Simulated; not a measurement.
# GaH3+ (doublet): PBE, BLYP, r2SCAN, PBE0, B3LYP over a scan of the distance Ga1–H3, cc-pVTZ, part 2 of 3

Gaussian basis; cc-pVTZ, all electrons in the functionals. Earlier steps stand in the parts before.

### 15 r2SCAN, 1.532 Å

Contents of in.yaml:

```yaml
crystal:
  periodic: [false, false, false]
  atoms:
    - {symbol: Ga, position_ang: [0.000000, 0.025333, 0.000000]}
    - {symbol: H, position_ang: [0.000000, -2.047258, 0.000000]}
    - {symbol: H, position_ang: [0.000000, 0.147438, -1.527170]}
    - {symbol: H, position_ang: [0.000000, 0.147438, 1.527170]}
basis:
  gaussian: {orbitals: cc-pVTZ}
total_charge: 1
magnetization: {spin_polarized: true, initial_magnetization: 1}
hamiltonian: {xc: {name: r2SCAN}}
output: {forces: true}
```

Launch:

```console
> dft run in.yaml --threads 1 --pin off --events-out ev --progress --plain --max-ram 2393MiB
```

Log:

```text
Functional definition: r2SCAN
  name "r2SCAN"
  cite "Furness, Kaplan, Ning, Perdew & Sun, J. Phys. Chem. Lett. 11, 8208 (2020) doi:10.1021/acs.jpclett.0c02405"
  cite "Furness, Kaplan, Ning, Perdew & Sun, J. Phys. Chem. Lett. 11, 9248 (2020) doi:10.1021/acs.jpclett.0c03077"
  parent r2scan
  parameter k0 = 0.174
  parameter k1 = 0.065
  parameter a1 = 4.9479
  exchange = r2scan_x(k0 = k0, k1 = k1, a1 = a1)
  correlation = r2scan_c
543 factors; their error is unknown
mean field evaluation 1: about -52415.4453 eV, gradient 1.2e1 eV
mean field evaluation 2: about -52415.9773 eV, gradient 9.6e0 eV
mean field evaluation 4: about -52416.2965 eV, gradient 2.4e-1 eV
mean field evaluation 8: about -52416.2876 eV, gradient 8.2e-3 eV
mean field -52416.28759850 eV, -1926.2630402092 hartree, gradient 4.5e-5 eV, S^2 0.753287; 0 other end points of the search recorded, 0 dependent functions left out
the calculation of the forces begins
reference -52416.28761401 eV, -1926.2630407790 hartree; 17, 16 occupied and 68, 69 virtual orbitals, 543 factors
Total energy: -52416.28761401 eV, -1926.2630407790 hartree
Atom 0 at     0.000000     0.025333     0.000000 Å, force    -0.000000    -0.151474     0.000000 eV/Å
Atom 1 at     0.000000    -2.047258     0.000000 Å, force    -0.000000     0.158649    -0.000000 eV/Å
Atom 2 at     0.000000     0.147438    -1.527170 Å, force     0.000000    -0.003587     0.085808 eV/Å
Atom 3 at     0.000000     0.147438     1.527170 Å, force     0.000000    -0.003587    -0.085808 eV/Å
Dipole moment:    -0.000000    -0.220013     0.000000 e Å
```

It took 5.5 s on 1 thread of Arm Neoverse V1, shared host.

From the report: ⟨S²⟩ of the determinant 0.753 (pure doublet: 0.75).

### 16 r2SCAN, 1.702 Å

Contents of in.yaml:

```yaml
crystal:
  periodic: [false, false, false]
  atoms:
    - {symbol: Ga, position_ang: [0.000000, 0.025145, 0.002347]}
    - {symbol: H, position_ang: [0.000000, -2.047446, 0.002347]}
    - {symbol: H, position_ang: [0.000000, 0.160796, -1.694238]}
    - {symbol: H, position_ang: [0.000000, 0.147250, 1.529517]}
basis:
  gaussian: {orbitals: cc-pVTZ}
total_charge: 1
magnetization: {spin_polarized: true, initial_magnetization: 1}
hamiltonian: {xc: {name: r2SCAN}}
```

The command is unchanged.

Log, shortened:

```text
Functional definition: r2SCAN
  name "r2SCAN"
  cite "Furness, Kaplan, Ning, Perdew & Sun, J. Phys. Chem. Lett. 11, 8208 (2020) doi:10.1021/acs.jpclett.0c02405"
  cite "Furness, Kaplan, Ning, Perdew & Sun, J. Phys. Chem. Lett. 11, 9248 (2020) doi:10.1021/acs.jpclett.0c03077"
  parent r2scan
[...]
543 factors; their error is unknown
[...]
mean field -52416.09221594 eV, -1926.2558600326 hartree, gradient 6.6e-5 eV, S^2 0.754060; 0 other end points of the search recorded, 0 dependent functions left out
reference -52416.09223163 eV, -1926.2558606090 hartree; 17, 16 occupied and 68, 69 virtual orbitals, 543 factors
Total energy: -52416.09223163 eV, -1926.2558606090 hartree
```

Run time: 4.6 s. Hardware: 1 thread of Arm Neoverse V1, shared host.

From the report: ⟨S²⟩ of the determinant 0.754 (pure doublet: 0.75).

From 1.532 Å: +18.9 kJ/mol.

### 17 r2SCAN, 2.118 Å

Contents of in.yaml:

```yaml
crystal:
  periodic: [false, false, false]
  atoms:
    - {symbol: Ga, position_ang: [0.000000, 0.024686, 0.008093]}
    - {symbol: H, position_ang: [0.000000, -2.047905, 0.008093]}
    - {symbol: H, position_ang: [0.000000, 0.193492, -2.103169]}
    - {symbol: H, position_ang: [0.000000, 0.146791, 1.535263]}
basis:
  gaussian: {orbitals: cc-pVTZ}
total_charge: 1
magnetization: {spin_polarized: true, initial_magnetization: 1}
hamiltonian: {xc: {name: r2SCAN}}
```

The command is unchanged.

Log, shortened:

```text
Functional definition: r2SCAN
  name "r2SCAN"
  cite "Furness, Kaplan, Ning, Perdew & Sun, J. Phys. Chem. Lett. 11, 8208 (2020) doi:10.1021/acs.jpclett.0c02405"
  cite "Furness, Kaplan, Ning, Perdew & Sun, J. Phys. Chem. Lett. 11, 9248 (2020) doi:10.1021/acs.jpclett.0c03077"
  parent r2scan
[...]
543 factors; their error is unknown
[...]
mean field -52414.98290288 eV, -1926.2150935295 hartree, gradient 2.3e-5 eV, S^2 0.790885; 2 other end points of the search recorded, 0 dependent functions left out
reference -52414.98291917 eV, -1926.2150941280 hartree; 17, 16 occupied and 68, 69 virtual orbitals, 543 factors
Total energy: -52414.98291917 eV, -1926.2150941280 hartree
```

Wall time 6.5 s (1 thread of Arm Neoverse V1, shared host).

From the report: ⟨S²⟩ of the determinant 0.791 (pure doublet: 0.75).

From 1.532 Å: +125.9 kJ/mol.

### 18 r2SCAN, 2.894 Å

Contents of in.yaml:

```yaml
crystal:
  periodic: [false, false, false]
  atoms:
    - {symbol: Ga, position_ang: [0.000000, 0.023829, 0.018810]}
    - {symbol: H, position_ang: [0.000000, -2.048762, 0.018810]}
    - {symbol: H, position_ang: [0.000000, 0.254483, -2.865983]}
    - {symbol: H, position_ang: [0.000000, 0.145934, 1.545980]}
basis:
  gaussian: {orbitals: cc-pVTZ}
total_charge: 1
magnetization: {spin_polarized: true, initial_magnetization: 1}
hamiltonian: {xc: {name: r2SCAN}}
```

Same command.

Log, shortened:

```text
Functional definition: r2SCAN
  name "r2SCAN"
  cite "Furness, Kaplan, Ning, Perdew & Sun, J. Phys. Chem. Lett. 11, 8208 (2020) doi:10.1021/acs.jpclett.0c02405"
  cite "Furness, Kaplan, Ning, Perdew & Sun, J. Phys. Chem. Lett. 11, 9248 (2020) doi:10.1021/acs.jpclett.0c03077"
  parent r2scan
[...]
543 factors; their error is unknown
[...]
mean field -52413.74336199 eV, -1926.1695412419 hartree, gradient 2.6e-5 eV, S^2 1.222363; 4 other end points of the search recorded, 0 dependent functions left out
reference -52413.74337945 eV, -1926.1695418834 hartree; 17, 16 occupied and 68, 69 virtual orbitals, 543 factors
Total energy: -52413.74337945 eV, -1926.1695418834 hartree
```

Wall time 14 s (1 thread of Arm Neoverse V1, shared host).

From the report: ⟨S²⟩ of the determinant 1.222 (pure doublet: 0.75).

From 1.532 Å: +245.5 kJ/mol.

### 19 r2SCAN, 4.154 Å

Contents of in.yaml:

```yaml
crystal:
  periodic: [false, false, false]
  atoms:
    - {symbol: Ga, position_ang: [0.000000, 0.022438, 0.036213]}
    - {symbol: H, position_ang: [0.000000, -2.050153, 0.036213]}
    - {symbol: H, position_ang: [0.000000, 0.353514, -4.104573]}
    - {symbol: H, position_ang: [0.000000, 0.144543, 1.563383]}
basis:
  gaussian: {orbitals: cc-pVTZ}
total_charge: 1
magnetization: {spin_polarized: true, initial_magnetization: 1}
hamiltonian: {xc: {name: r2SCAN}}
```

Launched as before.

Log, shortened:

```text
Functional definition: r2SCAN
  name "r2SCAN"
  cite "Furness, Kaplan, Ning, Perdew & Sun, J. Phys. Chem. Lett. 11, 8208 (2020) doi:10.1021/acs.jpclett.0c02405"
  cite "Furness, Kaplan, Ning, Perdew & Sun, J. Phys. Chem. Lett. 11, 9248 (2020) doi:10.1021/acs.jpclett.0c03077"
  parent r2scan
[...]
543 factors; their error is unknown
[...]
mean field -52413.34212053 eV, -1926.1547958900 hartree, gradient 2.4e-5 eV, S^2 1.375237; 6 other end points of the search recorded, 0 dependent functions left out
reference -52413.34213966 eV, -1926.1547965932 hartree; 17, 16 occupied and 68, 69 virtual orbitals, 543 factors
Total energy: -52413.34213966 eV, -1926.1547965932 hartree
```

Wall time 18 s (1 thread of Arm Neoverse V1, shared host).

From the report: ⟨S²⟩ of the determinant 1.375 (pure doublet: 0.75). The determinant is far from a pure spin state, so its energy mixes those of several spin states (harmless only where they are near-degenerate, as at dissociation).

From 1.532 Å: +284.2 kJ/mol.

### 20 PBE0, 1.356 Å

Contents of in.yaml:

```yaml
crystal:
  periodic: [false, false, false]
  atoms:
    - {symbol: Ga, position_ang: [0.000000, 0.025527, -0.002431]}
    - {symbol: H, position_ang: [0.000000, -2.047064, -0.002431]}
    - {symbol: H, position_ang: [0.000000, 0.133602, -1.354118]}
    - {symbol: H, position_ang: [0.000000, 0.147632, 1.524739]}
basis:
  gaussian: {orbitals: cc-pVTZ}
total_charge: 1
magnetization: {spin_polarized: true, initial_magnetization: 1}
hamiltonian: {xc: {name: PBE0}}
output: {orbitals: {seedname: orbitals}}
```

Same command.

Log, shortened:

```text
Functional definition: PBE0
  name "PBE0"
  cite "Adamo & Barone, J. Chem. Phys. 110, 6158 (1999) doi:10.1063/1.478522"
  cite "Perdew, Burke & Ernzerhof, Phys. Rev. Lett. 77, 3865 (1996) doi:10.1103/PhysRevLett.77.3865"
  parent pbe
[...]
580 factors; their error is unknown
[...]
mean field -52409.37092722 eV, -1926.0088572276 hartree, gradient 7.0e-5 eV, S^2 0.752086; 0 other end points of the search recorded, 0 dependent functions left out
reference -52409.37095914 eV, -1926.0088584008 hartree; 17, 16 occupied and 68, 69 virtual orbitals, 580 factors
Total energy: -52409.37095914 eV, -1926.0088584008 hartree
```

Wall time 2.4 s (1 thread of Arm Neoverse V1, shared host).

From the report: ⟨S²⟩ of the determinant 0.752 (pure doublet: 0.75).

### 21 PBE0, 1.532 Å

Contents of in.yaml:

```yaml
crystal:
  periodic: [false, false, false]
  atoms:
    - {symbol: Ga, position_ang: [0.000000, 0.025333, 0.000000]}
    - {symbol: H, position_ang: [0.000000, -2.047258, 0.000000]}
    - {symbol: H, position_ang: [0.000000, 0.147438, -1.527170]}
    - {symbol: H, position_ang: [0.000000, 0.147438, 1.527170]}
basis:
  gaussian: {orbitals: cc-pVTZ}
total_charge: 1
magnetization: {spin_polarized: true, initial_magnetization: 1}
hamiltonian: {xc: {name: PBE0}}
output: {forces: true, orbitals: {seedname: orbitals}}
```

Same command.

Log, shortened:

```text
Functional definition: PBE0
  name "PBE0"
  cite "Adamo & Barone, J. Chem. Phys. 110, 6158 (1999) doi:10.1063/1.478522"
  cite "Perdew, Burke & Ernzerhof, Phys. Rev. Lett. 77, 3865 (1996) doi:10.1103/PhysRevLett.77.3865"
  parent pbe
[...]
580 factors; their error is unknown
[...]
mean field -52409.69719754 eV, -1926.0208474411 hartree, gradient 1.9e-5 eV, S^2 0.752301; 0 other end points of the search recorded, 0 dependent functions left out
[...]
Total energy: -52409.69722929 eV, -1926.0208486075 hartree
Atom 0 at     0.000000     0.025333     0.000000 Å, force     0.000000     0.025885     0.000000 eV/Å
Atom 1 at     0.000000    -2.047258     0.000000 Å, force    -0.000000    -0.024614    -0.000000 eV/Å
Atom 2 at     0.000000     0.147438    -1.527170 Å, force    -0.000000    -0.000636     0.001783 eV/Å
Atom 3 at     0.000000     0.147438     1.527170 Å, force    -0.000000    -0.000636    -0.001783 eV/Å
Dipole moment:    -0.000000    -0.228123     0.000000 e Å
```

Wall time 2.4 s (1 thread of Arm Neoverse V1, shared host).

From the report: ⟨S²⟩ of the determinant 0.752 (pure doublet: 0.75).

### 22 PBE0, 1.702 Å

Contents of in.yaml:

```yaml
crystal:
  periodic: [false, false, false]
  atoms:
    - {symbol: Ga, position_ang: [0.000000, 0.025145, 0.002347]}
    - {symbol: H, position_ang: [0.000000, -2.047446, 0.002347]}
    - {symbol: H, position_ang: [0.000000, 0.160796, -1.694238]}
    - {symbol: H, position_ang: [0.000000, 0.147250, 1.529517]}
basis:
  gaussian: {orbitals: cc-pVTZ}
total_charge: 1
magnetization: {spin_polarized: true, initial_magnetization: 1}
hamiltonian: {xc: {name: PBE0}}
output: {orbitals: {seedname: orbitals}}
```

Same command.

Log, shortened:

```text
Functional definition: PBE0
  name "PBE0"
  cite "Adamo & Barone, J. Chem. Phys. 110, 6158 (1999) doi:10.1063/1.478522"
  cite "Perdew, Burke & Ernzerhof, Phys. Rev. Lett. 77, 3865 (1996) doi:10.1103/PhysRevLett.77.3865"
  parent pbe
[...]
580 factors; their error is unknown
[...]
mean field -52409.51053083 eV, -1926.0139875658 hartree, gradient 3.6e-5 eV, S^2 0.752791; 0 other end points of the search recorded, 0 dependent functions left out
reference -52409.51056269 eV, -1926.0139887368 hartree; 17, 16 occupied and 68, 69 virtual orbitals, 580 factors
Total energy: -52409.51056269 eV, -1926.0139887368 hartree
```

Wall time 2.4 s (1 thread of Arm Neoverse V1, shared host).

From the report: ⟨S²⟩ of the determinant 0.753 (pure doublet: 0.75).

From 1.532 Å: +18.0 kJ/mol.

### 23 PBE0, 2.118 Å

Contents of in.yaml:

```yaml
crystal:
  periodic: [false, false, false]
  atoms:
    - {symbol: Ga, position_ang: [0.000000, 0.024686, 0.008093]}
    - {symbol: H, position_ang: [0.000000, -2.047905, 0.008093]}
    - {symbol: H, position_ang: [0.000000, 0.193492, -2.103169]}
    - {symbol: H, position_ang: [0.000000, 0.146791, 1.535263]}
basis:
  gaussian: {orbitals: cc-pVTZ}
total_charge: 1
magnetization: {spin_polarized: true, initial_magnetization: 1}
hamiltonian: {xc: {name: PBE0}}
output: {orbitals: {seedname: orbitals}}
```

Launched as before.

Log, shortened:

```text
Functional definition: PBE0
  name "PBE0"
  cite "Adamo & Barone, J. Chem. Phys. 110, 6158 (1999) doi:10.1063/1.478522"
  cite "Perdew, Burke & Ernzerhof, Phys. Rev. Lett. 77, 3865 (1996) doi:10.1103/PhysRevLett.77.3865"
  parent pbe
[...]
580 factors; their error is unknown
[...]
mean field -52408.37250406 eV, -1925.9721658533 hartree, gradient 2.3e-5 eV, S^2 0.770552; 2 other end points of the search recorded, 0 dependent functions left out
reference -52408.37253579 eV, -1925.9721670195 hartree; 17, 16 occupied and 68, 69 virtual orbitals, 580 factors
Total energy: -52408.37253579 eV, -1925.9721670195 hartree
```

Run time: 2.9 s. Hardware: 1 thread of Arm Neoverse V1, shared host.

From the report: ⟨S²⟩ of the determinant 0.771 (pure doublet: 0.75).

From 1.532 Å: +127.8 kJ/mol.

The fields below are evaluated on a grid from the run's orbitals.

Frontier orbitals at PBE0/cc-pVTZ (alpha spin), with the share of their density that lies nearest to each atom:

```
orbital  energy (eV)                     lies on
 HOMO-1       -16.08  H2 58 %; H4 30 %; Ga1 12 %
   HOMO       -15.05  H3 63 %; Ga1 19 %; H4 11 %
   LUMO        -8.51  Ga1 39 %; H3 37 %; H4 21 %
```

ELF in a plane through or near 4 of the atoms.

Ten even steps from '0' (0.00) to '9' (1.00):
```
0000000000000000000000000000
0000000000000000000000000000
0000000000000000000000000000
0000000000003688830000000000
0000000000059999996100000000
0000000000069999998300000000
0000000000038999996100000000
0000025642124799941000000000
0000289999743223211100000000
0001899999941121257875100000
0002999999923655289999500000
0003899999923665299999800000
0001699999931221499999700000
0000179999842113799998400000
0000002566532123699973000000
0000000000000001233300000000
0000000000000000000000000000
0000000000000000000000000000
0000000000000000000000000000
0000000000000000000000000000
```
The map spans 9.3 Å across and 8.4 Å up, centred on the molecule. Atoms in the plane (x, y in Å): Ga1 (0.1, -0.5), H2 (0.4, 1.6), H3 (-2.0, -0.3), H4 (1.6, -0.8).

log10 of the density (e/Å³) in the same plane.

Values, 10 rows by 14 columns:
```
-4.0 -4.0 -4.0 -4.0 -4.0 -4.0 -4.0 -4.0 -4.0 -4.0 -4.0 -4.0 -4.0 -4.0
-4.0 -4.0 -4.0 -4.0 -4.0 -3.8 -3.1 -2.8 -2.9 -3.4 -4.0 -4.0 -4.0 -4.0
-4.0 -4.0 -4.0 -4.0 -3.5 -2.8 -1.8 -1.2 -1.4 -2.3 -3.4 -4.0 -4.0 -4.0
-4.0 -4.0 -3.5 -2.9 -2.5 -2.1 -1.1 -0.1 -0.5 -1.7 -2.9 -3.8 -4.0 -4.0
-4.0 -3.4 -2.6 -1.7 -1.3 -1.2 -0.8 -0.6 -0.8 -1.5 -2.3 -3.0 -3.9 -4.0
-4.0 -3.0 -2.0 -0.8 -0.1 -0.5  0.5  1.7  0.1 -0.4 -1.2 -2.2 -3.4 -4.0
-4.0 -3.2 -2.3 -1.3 -0.9 -0.8 -0.3  0.3 -0.3 -0.1 -1.0 -2.1 -3.3 -4.0
-4.0 -3.9 -3.2 -2.6 -2.1 -1.9 -1.7 -1.5 -1.4 -1.6 -2.1 -2.8 -3.8 -4.0
-4.0 -4.0 -4.0 -3.7 -3.4 -3.3 -3.1 -3.0 -2.9 -3.1 -3.4 -3.9 -4.0 -4.0
-4.0 -4.0 -4.0 -4.0 -4.0 -4.0 -4.0 -4.0 -4.0 -4.0 -4.0 -4.0 -4.0 -4.0
```
The map spans 9.3 Å across and 8.4 Å up, centred on the molecule. Atoms in the plane (x, y in Å): Ga1 (0.1, -0.5), H2 (0.4, 1.6), H3 (-2.0, -0.3), H4 (1.6, -0.8).

On the surface of density 0.002 e/bohr³ the electrostatic potential runs from 5.28 to 9.01 V.

The spin density lies nearest to H2 70 %; H3 16 %; Ga1 10 % (both signs).

### 24 PBE0, 2.894 Å

Contents of in.yaml:

```yaml
crystal:
  periodic: [false, false, false]
  atoms:
    - {symbol: Ga, position_ang: [0.000000, 0.023829, 0.018810]}
    - {symbol: H, position_ang: [0.000000, -2.048762, 0.018810]}
    - {symbol: H, position_ang: [0.000000, 0.254483, -2.865983]}
    - {symbol: H, position_ang: [0.000000, 0.145934, 1.545980]}
basis:
  gaussian: {orbitals: cc-pVTZ}
total_charge: 1
magnetization: {spin_polarized: true, initial_magnetization: 1}
hamiltonian: {xc: {name: PBE0}}
output: {orbitals: {seedname: orbitals}}
```

The command is unchanged.

Log, shortened:

```text
Functional definition: PBE0
  name "PBE0"
  cite "Adamo & Barone, J. Chem. Phys. 110, 6158 (1999) doi:10.1063/1.478522"
  cite "Perdew, Burke & Ernzerhof, Phys. Rev. Lett. 77, 3865 (1996) doi:10.1103/PhysRevLett.77.3865"
  parent pbe
[...]
580 factors; their error is unknown
[...]
mean field -52407.08549217 eV, -1925.9248690387 hartree, gradient 2.7e-5 eV, S^2 1.215604; 4 other end points of the search recorded, 0 dependent functions left out
reference -52407.08552634 eV, -1925.9248702947 hartree; 17, 16 occupied and 68, 69 virtual orbitals, 580 factors
Total energy: -52407.08552634 eV, -1925.9248702947 hartree
```

Wall time 6.5 s (1 thread of Arm Neoverse V1, shared host).

From the report: ⟨S²⟩ of the determinant 1.216 (pure doublet: 0.75).

From 1.532 Å: +252.0 kJ/mol.

(Continued in part 3 of 3.)
